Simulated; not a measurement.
# CH₅FSeSn: single points with varied inputs

How do the results and run time of CH₅FSeSn respond when the settings are drawn wide?

Program: an electronic-structure code, Gaussian basis. Level of theory: the settings change from run to run. These are calculated values, not measurements.

**1. The molecule**

An earlier PBE0-D4 in a triple-zeta def2 set relaxation fixed the geometry. Sn takes a core potential in def2 sets; no spin-orbit term is included.

SMILES `[CH3][SnH]([F])[SeH]`, 9 atoms, charge 0, spin multiplicity 1.

Atoms are counted from 1 here; the program's logs count them from 0.

Bond lengths: C1–Sn2 2.122 Å, C1–H5 1.090 Å, C1–H6 1.089 Å, C1–H7 1.090 Å, Sn2–F3 1.930 Å, Sn2–Se4 2.515 Å, Sn2–H8 1.703 Å, Se4–H9 1.469 Å. Angles: Sn2–C1–H5 110.0°, Sn2–C1–H6 108.7°, Sn2–C1–H7 109.2°, H5–C1–H6 109.7°, H5–C1–H7 109.9°, H6–C1–H7 109.4°, C1–Sn2–F3 103.6°, C1–Sn2–Se4 113.0°, C1–Sn2–H8 119.0°, F3–Sn2–Se4 107.5°, F3–Sn2–H8 104.3°, Se4–Sn2–H8 108.4°, Sn2–Se4–H9 91.5°.

Coordinates:

| atom | x (Å) | y (Å) | z (Å) |
| --- | --- | --- | --- |
| C1 | -0.1826 | 0.5592 | -1.2200 |
| Sn2 | 0.5067 | -0.7008 | 0.3421 |
| F3 | 2.1561 | 0.1318 | 0.9002 |
| Se4 | -1.0333 | -0.7318 | 2.3299 |
| H5 | -1.1397 | 0.1982 | -1.5953 |
| H6 | -0.2993 | 1.5689 | -0.8279 |
| H7 | 0.5521 | 0.5660 | -2.0247 |
| H8 | 0.9469 | -2.3052 | -0.0231 |
| H9 | -1.4184 | 0.6675 | 2.1016 |

**2. MP2/def2-TZVP**

Options: atoms shaken by 0.15 Å, correlated electrons set to outside_noble_gas.

Contents of in.yaml:

```yaml
crystal:
  periodic: [false, false, false]
  atoms:
    - {symbol: C, position_ang: [-0.047575, 0.569505, -1.020443]}
    - {symbol: Sn, position_ang: [0.257365, -0.454909, 0.172622]}
    - {symbol: F, position_ang: [2.438717, 0.334835, 0.929662]}
    - {symbol: Se, position_ang: [-0.980587, -0.687745, 2.593697]}
    - {symbol: H, position_ang: [-1.061723, 0.005576, -1.708750]}
    - {symbol: H, position_ang: [-0.727541, 1.749368, -0.870351]}
    - {symbol: H, position_ang: [0.687167, 0.608073, -1.937890]}
    - {symbol: H, position_ang: [0.772365, -2.401299, -0.158399]}
    - {symbol: H, position_ang: [-1.461250, 0.637640, 2.325489]}
basis:
  gaussian: {orbitals: def2-TZVP}
hamiltonian: {xc: {name: HF}}
correlation: {method: mp2, electrons: outside_noble_gas}
output: {forces: true}
```

Run with:

```bash
dft run in.yaml --threads 4 --pin off --events-out ev --progress --plain --max-ram 10444MiB
```

The program printed:

```text
Functional definition: HF
  name "HF"
  cite "Fock, Z. Phys. 61, 126 (1930) doi:10.1007/BF01340294"
  parent pbe
  exchange = exact_x
  correlation = 0
1463 factors; integrals over basis functions are off by at most 9.3e-4 eV
mean field evaluation 1: about -74913.6961 eV, gradient 4.4e1 eV
mean field evaluation 2: about -74913.8554 eV, gradient 4.4e1 eV
mean field evaluation 4: about -74918.2125 eV, gradient 3.9e0 eV
mean field evaluation 8: about -74918.3104 eV, gradient 4.9e-1 eV
mean field evaluation 16: about -74918.3130 eV, gradient 2.0e-6 eV
mean field -74918.31297887 eV, -2753.1972205169 hartree, gradient 2.0e-6 eV, S^2 0.000000; 0 other end points of the search recorded, 0 dependent functions left out
25 core orbitals not correlated: weight in the atoms' cores, before any rotation towards them, 0.937 or more for the frozen orbitals, at most 0.108 for the correlated occupied ones
reference -74918.31297887 eV, -2753.1972205169 hartree; 13, 13 occupied and 152, 152 virtual orbitals, 1463 factors
second order -19.14557023 eV of doubles, -0.00000000 eV of singles
the calculation of the forces begins
Total energy: -74937.45854910 eV, -2753.9008072456 hartree
Atom 0 at    -0.047575     0.569505    -1.020443 Å, force    -9.587010    17.772499   -22.562840 eV/Å
Atom 1 at     0.257365    -0.454909     0.172622 Å, force     8.465084   -18.001869    21.529632 eV/Å
Atom 2 at     2.438717     0.334835     0.929662 Å, force    -3.023282    -1.038370    -1.135749 eV/Å
Atom 3 at    -0.980587    -0.687745     2.593697 Å, force     0.930669    -0.423979    -1.736455 eV/Å
Atom 4 at    -1.061723     0.005576    -1.708750 Å, force     2.836690     1.517875     2.013282 eV/Å
Atom 5 at    -0.727541     1.749368    -0.870351 Å, force     2.753098    -3.693837    -0.487026 eV/Å
Atom 6 at     0.687167     0.608073    -1.937890 Å, force    -1.261326     0.485815     2.000983 eV/Å
Atom 7 at     0.772365    -2.401299    -0.158399 Å, force    -0.727546     2.565273     0.303820 eV/Å
Atom 8 at    -1.461250     0.637640     2.325489 Å, force    -0.386377     0.816593     0.074351 eV/Å
Dipole moment:    -1.184968     0.161978    -1.009984 e Å
```

Wall time 3.6 s (4 threads of Intel Xeon 6975P-C, shared host); peak memory 0.6 GiB.

Largest force 30.280 eV/Å, dipole 7.52 D.

**3. MP2/ANO-RCC-VTZP**

Options: atoms shaken by 0.03 Å.

Contents of in.yaml:

```yaml
crystal:
  periodic: [false, false, false]
  atoms:
    - {symbol: C, position_ang: [-0.183919, 0.569397, -1.249727]}
    - {symbol: Sn, position_ang: [0.515492, -0.694925, 0.319331]}
    - {symbol: F, position_ang: [2.094395, 0.105300, 0.905697]}
    - {symbol: Se, position_ang: [-1.086141, -0.751742, 2.342148]}
    - {symbol: H, position_ang: [-1.120640, 0.251430, -1.568802]}
    - {symbol: H, position_ang: [-0.329763, 1.580206, -0.808237]}
    - {symbol: H, position_ang: [0.574193, 0.616431, -2.065131]}
    - {symbol: H, position_ang: [0.939031, -2.320655, -0.019013]}
    - {symbol: H, position_ang: [-1.415887, 0.645788, 2.151672]}
basis:
  gaussian: {orbitals: ANO-RCC-VTZP}
hamiltonian: {xc: {name: HF}}
correlation: {method: mp2}
output: {forces: true}
```

Same command.

The program printed:

```text
Functional definition: HF
  name "HF"
  cite "Fock, Z. Phys. 61, 126 (1930) doi:10.1007/BF01340294"
  parent pbe
  exchange = exact_x
  correlation = 0
1608 factors; integrals over basis functions are off by at most 1.0e-3 eV
mean field evaluation 1: about -237885.9381 eV, gradient 4.0e1 eV
mean field evaluation 2: about -237886.0116 eV, gradient 4.0e1 eV
mean field evaluation 4: about -237889.3792 eV, gradient 3.6e0 eV
mean field evaluation 8: about -237889.4380 eV, gradient 3.0e-1 eV
mean field -237889.43854005 eV, -8742.2756190940 hartree, gradient 3.5e-6 eV, S^2 0.000000; 0 other end points of the search recorded, 0 dependent functions left out
29 core orbitals not correlated: weight in the atoms' cores, before any rotation towards them, 1.000 or more for the frozen orbitals, at most 0.000 for the correlated occupied ones
reference -237889.43854005 eV, -8742.2756190940 hartree; 23, 23 occupied and 189, 189 virtual orbitals, 1608 factors
second order -32.24171447 eV of doubles, -0.00000000 eV of singles
the calculation of the forces begins
mean field evaluation 16: about -237889.3268 eV, gradient 9.7e-1 eV
Total energy: -237921.68025452 eV, -8743.4604802466 hartree
Relativity: scalar
Atom 0 at    -0.183919     0.569397    -1.249727 Å, force     2.025802     1.262464     0.816006 eV/Å
Atom 1 at     0.515492    -0.694925     0.319331 Å, force    -1.859678    -0.894898    -0.142726 eV/Å
Atom 2 at     2.094395     0.105300     0.905697 Å, force     1.303036     0.672600     0.463293 eV/Å
Atom 3 at    -1.086141    -0.751742     2.342148 Å, force     0.562612    -0.095464    -0.689192 eV/Å
Atom 4 at    -1.120640     0.251430    -1.568802 Å, force    -1.524463    -0.770398    -0.799748 eV/Å
Atom 5 at    -0.329763     1.580206    -0.808237 Å, force     0.333685    -0.658159    -0.303362 eV/Å
Atom 6 at     0.574193     0.616431    -2.065131 Å, force    -0.722518    -0.073318     0.626771 eV/Å
Atom 7 at     0.939031    -2.320655    -0.019013 Å, force    -0.110446     0.442296     0.068260 eV/Å
Atom 8 at    -1.415887     0.645788     2.151672 Å, force    -0.008030     0.114878    -0.039301 eV/Å
Dipole moment:    -0.346644    -0.002266    -0.523693 e Å
```

Run time: 19 s. Hardware: 4 threads of Intel Xeon 6975P-C, shared host; peak memory 1.2 GiB.

Largest force 2.523 eV/Å, dipole 3.02 D.

**4. PBEsol/def2-mTZVP**

This run has unrestricted orbitals, atoms shaken by 0.03 Å.

Contents of in.yaml:

```yaml
crystal:
  periodic: [false, false, false]
  atoms:
    - {symbol: C, position_ang: [-0.209146, 0.513829, -1.230503]}
    - {symbol: Sn, position_ang: [0.497342, -0.715325, 0.322276]}
    - {symbol: F, position_ang: [2.183595, 0.137541, 0.876180]}
    - {symbol: Se, position_ang: [-1.011746, -0.776367, 2.305940]}
    - {symbol: H, position_ang: [-1.178228, 0.176857, -1.603073]}
    - {symbol: H, position_ang: [-0.304592, 1.613234, -0.833933]}
    - {symbol: H, position_ang: [0.569065, 0.593090, -2.103081]}
    - {symbol: H, position_ang: [0.964534, -2.312074, 0.043571]}
    - {symbol: H, position_ang: [-1.382367, 0.746785, 2.137326]}
basis:
  gaussian: {orbitals: def2-mTZVP}
magnetization: {spin_polarized: true, initial_magnetization: 0}
hamiltonian: {xc: {name: PBEsol}}
output: {forces: true}
```

Same command.

The program printed:

```text
Functional definition: PBEsol
  name "PBEsol"
  cite "Perdew et al., Phys. Rev. Lett. 100, 136406 (2008) doi:10.1103/PhysRevLett.100.136406"
  cite "Perdew, Burke & Ernzerhof, Phys. Rev. Lett. 77, 3865 (1996) doi:10.1103/PhysRevLett.77.3865"
  parent pbesol
  exchange = pbesol_x
  correlation = pbesol_c
1294 factors; their error is unknown
mean field evaluation 1: about -74931.3539 eV, gradient 5.1e1 eV
mean field evaluation 2: about -74892.0951 eV, gradient 1.1e2 eV
mean field evaluation 4: about -74941.4167 eV, gradient 1.0e1 eV
mean field evaluation 8: about -74941.8554 eV, gradient 8.2e-2 eV
mean field evaluation 16: about -74941.7965 eV, gradient 1.6e-4 eV
mean field -74941.79646634 eV, -2754.0602227638 hartree, gradient 3.1e-5 eV, S^2 0.000000; 0 other end points of the search recorded, 0 dependent functions left out
the calculation of the forces begins
reference -74941.79651571 eV, -2754.0602245782 hartree; 38, 38 occupied and 87, 87 virtual orbitals, 1294 factors
Total energy: -74941.79651571 eV, -2754.0602245782 hartree
Atom 0 at    -0.209146     0.513829    -1.230503 Å, force     1.295979     2.352526    -0.915083 eV/Å
Atom 1 at     0.497342    -0.715325     0.322276 Å, force     0.353596     0.196612     0.158242 eV/Å
Atom 2 at     2.183595     0.137541     0.876180 Å, force    -0.094145     0.008455    -0.052597 eV/Å
Atom 3 at    -1.011746    -0.776367     2.305940 Å, force    -0.562139     1.344712     0.155801 eV/Å
Atom 4 at    -1.178228     0.176857    -1.603073 Å, force    -0.177721    -0.043198    -0.144226 eV/Å
Atom 5 at    -0.304592     1.613234    -0.833933 Å, force     0.023157    -1.773535    -0.516250 eV/Å
Atom 6 at     0.569065     0.593090    -2.103081 Å, force    -1.261555    -0.338255     1.333073 eV/Å
Atom 7 at     0.964534    -2.312074     0.043571 Å, force     0.095260    -0.408720    -0.147462 eV/Å
Atom 8 at    -1.382367     0.746785     2.137326 Å, force     0.327569    -1.338598     0.128503 eV/Å
Dipole moment:    -0.490786    -0.002901    -0.483357 e Å
```

Run time: 1.1 s. Hardware: 4 threads of Intel Xeon 6975P-C, shared host.

Largest force 2.837 eV/Å, dipole 3.31 D, ⟨S²⟩ 0.000.

**5. RPBE/def2-SVP**

Options: charge -1, multiplicity 2.

Contents of in.yaml:

```yaml
crystal:
  periodic: [false, false, false]
  atoms:
    - {symbol: C, position_ang: [-0.182637, 0.559160, -1.219977]}
    - {symbol: Sn, position_ang: [0.506741, -0.700773, 0.342123]}
    - {symbol: F, position_ang: [2.156104, 0.131829, 0.900232]}
    - {symbol: Se, position_ang: [-1.033278, -0.731838, 2.329872]}
    - {symbol: H, position_ang: [-1.139651, 0.198168, -1.595299]}
    - {symbol: H, position_ang: [-0.299308, 1.568890, -0.827948]}
    - {symbol: H, position_ang: [0.552142, 0.565967, -2.024743]}
    - {symbol: H, position_ang: [0.946878, -2.305190, -0.023058]}
    - {symbol: H, position_ang: [-1.418391, 0.667487, 2.101598]}
basis:
  gaussian: {orbitals: def2-SVP}
total_charge: -1
magnetization: {spin_polarized: true, initial_magnetization: 1}
hamiltonian: {xc: {name: RPBE}}
```

The command is unchanged.

The program printed:

```text
Functional definition: RPBE
  name "RPBE"
  cite "Hammer, Hansen & Nørskov, Phys. Rev. B 59, 7413 (1999) doi:10.1103/PhysRevB.59.7413"
  cite "Perdew, Burke & Ernzerhof, Phys. Rev. Lett. 77, 3865 (1996) doi:10.1103/PhysRevLett.77.3865"
  parameter kappa = 0.804
  parameter beta = 0.06672455060314922
  exchange = rpbe_x(kappa = kappa, mu = beta*pi^2/3)
  correlation = pbe_c(beta = beta)
1233 factors; their error is unknown
mean field evaluation 1: about -74997.7390 eV, gradient 3.2e1 eV
mean field evaluation 2: about -74984.4733 eV, gradient 5.4e1 eV
mean field evaluation 4: about -75003.0909 eV, gradient 7.3e0 eV
mean field evaluation 8: about -75003.3043 eV, gradient 2.7e-1 eV
mean field evaluation 16: about -75003.1886 eV, gradient 5.4e-4 eV
mean field evaluation 32: about -75002.6959 eV, gradient 4.7e0 eV
mean field -75003.18859204 eV, -2756.3163417701 hartree, gradient 7.7e-6 eV, S^2 0.751429; 7 other end points of the search recorded, 0 dependent functions left out
reference -75003.18863186 eV, -2756.3163432337 hartree; 39, 38 occupied and 72, 73 virtual orbitals, 1233 factors
Total energy: -75003.18863186 eV, -2756.3163432337 hartree
```

Run time: 1.8 s. Hardware: 4 threads of Intel Xeon 6975P-C, shared host.

⟨S²⟩ 0.751.

**6. r2SCAN/def2-mTZVPP**

Options: high accuracy.

in.yaml: that of step 5 with these lines changed.

```diff
@@ -13,5 +13,5 @@
 basis:
-  gaussian: {orbitals: def2-SVP}
-total_charge: -1
-magnetization: {spin_polarized: true, initial_magnetization: 1}
-hamiltonian: {xc: {name: RPBE}}
+  gaussian: {orbitals: def2-mTZVPP}
+hamiltonian: {xc: {name: r2SCAN}}
+accuracy: high
+output: {forces: true}
```

Same command.

The program printed:

```text
Functional definition: r2SCAN
  name "r2SCAN"
  cite "Furness, Kaplan, Ning, Perdew & Sun, J. Phys. Chem. Lett. 11, 8208 (2020) doi:10.1021/acs.jpclett.0c02405"
  cite "Furness, Kaplan, Ning, Perdew & Sun, J. Phys. Chem. Lett. 11, 9248 (2020) doi:10.1021/acs.jpclett.0c03077"
  parent r2scan
  parameter k0 = 0.174
  parameter k1 = 0.065
  parameter a1 = 4.9479
  exchange = r2scan_x(k0 = k0, k1 = k1, a1 = a1)
  correlation = r2scan_c
2923 factors; integrals over basis functions are off by at most 3.2e-8 eV
mean field evaluation 1: about -75011.3004 eV, gradient 6.5e1 eV
mean field evaluation 2: about -74987.9741 eV, gradient 1.3e2 eV
mean field evaluation 4: about -75019.5868 eV, gradient 9.1e0 eV
mean field evaluation 8: about -75019.7554 eV, gradient 2.3e-1 eV
mean field evaluation 16: about -75019.7555 eV, gradient 4.6e-5 eV
mean field -75019.75553834 eV, -2756.9251658175 hartree, gradient 4.6e-8 eV, S^2 0.000000; 0 other end points of the search recorded, 0 dependent functions left out
the calculation of the forces begins
reference -75019.75553956 eV, -2756.9251658622 hartree; 38, 38 occupied and 102, 102 virtual orbitals, 2923 factors
Total energy: -75019.75553956 eV, -2756.9251658622 hartree
Atom 0 at    -0.182637     0.559160    -1.219977 Å, force    -0.053987     0.067720    -0.085640 eV/Å
Atom 1 at     0.506741    -0.700773     0.342123 Å, force    -0.215546    -0.332190    -0.105190 eV/Å
Atom 2 at     2.156104     0.131829     0.900232 Å, force     0.419685     0.219839     0.129828 eV/Å
Atom 3 at    -1.033278    -0.731838     2.329872 Å, force    -0.131660     0.022274     0.136128 eV/Å
Atom 4 at    -1.139651     0.198168    -1.595299 Å, force    -0.036997     0.013266    -0.034252 eV/Å
Atom 5 at    -0.299308     1.568890    -0.827948 Å, force    -0.010859     0.046816    -0.010986 eV/Å
Atom 6 at     0.552142     0.565967    -2.024743 Å, force     0.019961     0.015766    -0.038497 eV/Å
Atom 7 at     0.946878    -2.305190    -0.023058 Å, force    -0.001370    -0.023635     0.001267 eV/Å
Atom 8 at    -1.418391     0.667487     2.101598 Å, force     0.010774    -0.029857     0.007343 eV/Å
Dipole moment:    -0.421011     0.007185    -0.492283 e Å
```

Wall time 5.5 s (4 threads of Intel Xeon 6975P-C, shared host); peak memory 0.58 GiB.

Largest force 0.491 eV/Å, dipole 3.11 D.

(Part 1 of 2 ends here.)
